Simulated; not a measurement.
**Ionisation of V: one atom, several choices of relativity**

Aim: the ionisation energy of V ([Ar] 3d3 4s2) to V⁺ ([Ar] 3d4) for each choice of relativity, and which comes nearest the tabulated value.

The numbers are computed with a radial shooting solver on a logarithmic mesh, Libxc functionals (Kohn-Sham, PBE, spin-unpolarised, spherical densities), except any that are marked as measured or tabulated.

## (1) The atom as given

* element: vanadium (Z = 23)
* charge: 0
* electrons: 23
* configuration: [Ar] 3d3 4s2
* ion: V⁺, [Ar] 3d4
* choices: non-relativistic; scalar-relativistic; Dirac, 2j+1 shares; Dirac, low j first; scalar-relativistic, finite nucleus; Dirac, 2j+1 shares, finite nucleus; Dirac, c × 2; Dirac, c × 1.25; Dirac, c × 10

## (2) non-relativistic: V

Input:

```text
Z 23
configuration [Ar] 3d3 4s2
relativity non-relativistic
functional pbe,pbe
spin unpolarised
nucleus point
```

## (3) non-relativistic: V⁺

Input:

```text
Z 23
configuration [Ar] 3d4
relativity non-relativistic
functional pbe,pbe
spin unpolarised
nucleus point
```

## (4) scalar-relativistic: V

Input:

```text
Z 23
configuration [Ar] 3d3 4s2
relativity scalar-relativistic
functional pbe,pbe
spin unpolarised
nucleus point
c 137.035999084
```

## (5) scalar-relativistic: V⁺

Input:

```text
Z 23
configuration [Ar] 3d4
relativity scalar-relativistic
functional pbe,pbe
spin unpolarised
nucleus point
c 137.035999084
```

## (6) Dirac, 2j+1 shares: V

Input:

```text
Z 23
configuration [Ar] 3d3 4s2
relativity Dirac
functional pbe,pbe
spin unpolarised
j_filling average
nucleus point
c 137.035999084
```

## (7) Dirac, 2j+1 shares: V⁺

Settings, as their differences from step 6:

```diff
@@ -1,3 +1,3 @@
 Z 23
-configuration [Ar] 3d3 4s2
+configuration [Ar] 3d4
 relativity Dirac
```

## (8) Dirac, low j first: V

Input:

```text
Z 23
configuration [Ar] 3d3 4s2
relativity Dirac
functional pbe,pbe
spin unpolarised
j_filling energy
nucleus point
c 137.035999084
```

## (9) Dirac, low j first: V⁺

Settings, as their differences from step 8:

```diff
@@ -1,3 +1,3 @@
 Z 23
-configuration [Ar] 3d3 4s2
+configuration [Ar] 3d4
 relativity Dirac
```

## (10) scalar-relativistic, finite nucleus: V

Input:

```text
Z 23
configuration [Ar] 3d3 4s2
relativity scalar-relativistic
functional pbe,pbe
spin unpolarised
nucleus finite rms 3.6002 fm
c 137.035999084
```

## (11) scalar-relativistic, finite nucleus: V⁺

Settings, as their differences from step 10:

```diff
@@ -1,3 +1,3 @@
 Z 23
-configuration [Ar] 3d3 4s2
+configuration [Ar] 3d4
 relativity scalar-relativistic
```

## (12) Dirac, 2j+1 shares, finite nucleus: V

Input:

```text
Z 23
configuration [Ar] 3d3 4s2
relativity Dirac
functional pbe,pbe
spin unpolarised
j_filling average
nucleus finite rms 3.6002 fm
c 137.035999084
```

## (13) Dirac, 2j+1 shares, finite nucleus: V⁺

Settings, as their differences from step 12:

```diff
@@ -1,3 +1,3 @@
 Z 23
-configuration [Ar] 3d3 4s2
+configuration [Ar] 3d4
 relativity Dirac
```

## (14) Dirac, c × 2: V

Input:

```text
Z 23
configuration [Ar] 3d3 4s2
relativity Dirac
functional pbe,pbe
spin unpolarised
j_filling average
nucleus point
c 274.072
```

## (15) Dirac, c × 2: V⁺

Settings, as their differences from step 14:

```diff
@@ -1,3 +1,3 @@
 Z 23
-configuration [Ar] 3d3 4s2
+configuration [Ar] 3d4
 relativity Dirac
```

## (16) Dirac, c × 1.25: V

Input:

```text
Z 23
configuration [Ar] 3d3 4s2
relativity Dirac
functional pbe,pbe
spin unpolarised
j_filling average
nucleus point
c 171.295
```

## (17) Dirac, c × 1.25: V⁺

Settings, as their differences from step 16:

```diff
@@ -1,3 +1,3 @@
 Z 23
-configuration [Ar] 3d3 4s2
+configuration [Ar] 3d4
 relativity Dirac
```

## (18) Dirac, c × 10: V

Input:

```text
Z 23
configuration [Ar] 3d3 4s2
relativity Dirac
functional pbe,pbe
spin unpolarised
j_filling average
nucleus point
c 1370.35999
```

## (19) Dirac, c × 10: V⁺

Settings, as their differences from step 18:

```diff
@@ -1,3 +1,3 @@
 Z 23
-configuration [Ar] 3d3 4s2
+configuration [Ar] 3d4
 relativity Dirac
```

Q: Predict the outcome of this session. Wanted: for each run, relativity; E(V); Δ-SCF; −ε(HOMO); <r> HOMO; error.

**Answer**, as computed:

| relativity | E(V) (hartree) | Δ-SCF (eV) | −ε(HOMO) (eV) | <r> HOMO (bohr) | error (eV) |
| --- | --- | --- | --- | --- | --- |
| non-relativistic | -943.58213 | 6.904 | 4.647 | 3.378 | +0.16 |
| scalar-relativistic | -949.00523 | 7.197 | 4.702 | 3.350 | +0.45 |
| Dirac, 2j+1 shares | -949.01672 | 7.197 | 4.702 | 3.350 | +0.45 |
| Dirac, low j first | -949.02106 | 7.176 | 4.698 | 3.352 | +0.43 |
| scalar-relativistic, finite nucleus | -949.00301 | 7.197 | 4.702 | 3.350 | +0.45 |
| Dirac, 2j+1 shares, finite nucleus | -949.01450 | 7.197 | 4.702 | 3.350 | +0.45 |
| Dirac, c × 2 | -944.92674 | 6.977 | 4.661 | 3.371 | +0.23 |
| Dirac, c × 1.25 | -947.04289 | 7.091 | 4.682 | 3.360 | +0.34 |
| Dirac, c × 10 | -943.63574 | 6.907 | 4.648 | 3.378 | +0.16 |

**Reading.** The NIST Atomic Spectra Database lists 6.746 eV (measured). The smallest miss is that of non-relativistic (+0.16 eV), the largest that of Dirac, 2j+1 shares (+0.45 eV). A non-relativistic run comes nearest only by cancelling errors. Runs with a scaled speed of light are not ranked. The ionisation energies span 0.29 eV, the total energies of V 148 eV (scaled speeds of light included): most of the change in the total cancels in the difference. From the non-relativistic level to Dirac, 2j+1 shares, finite nucleus the 1s level goes from -5325.6 to -5363.7 eV and the ionisation energy moves by +0.29 eV. Levels marked c × scale the speed of light and are no model of nature. Spin polarisation and multiplet splitting of open shells are left out at every level.

**Sources of the measured values.**

From NIST Atomic Spectra Database: ionisation energy of V 6.74619 eV.

Cost: 18 timed runs behind this needed 0.07 to 0.11 s of wall time each (median 0.1 s), on one thread (processor not recorded).
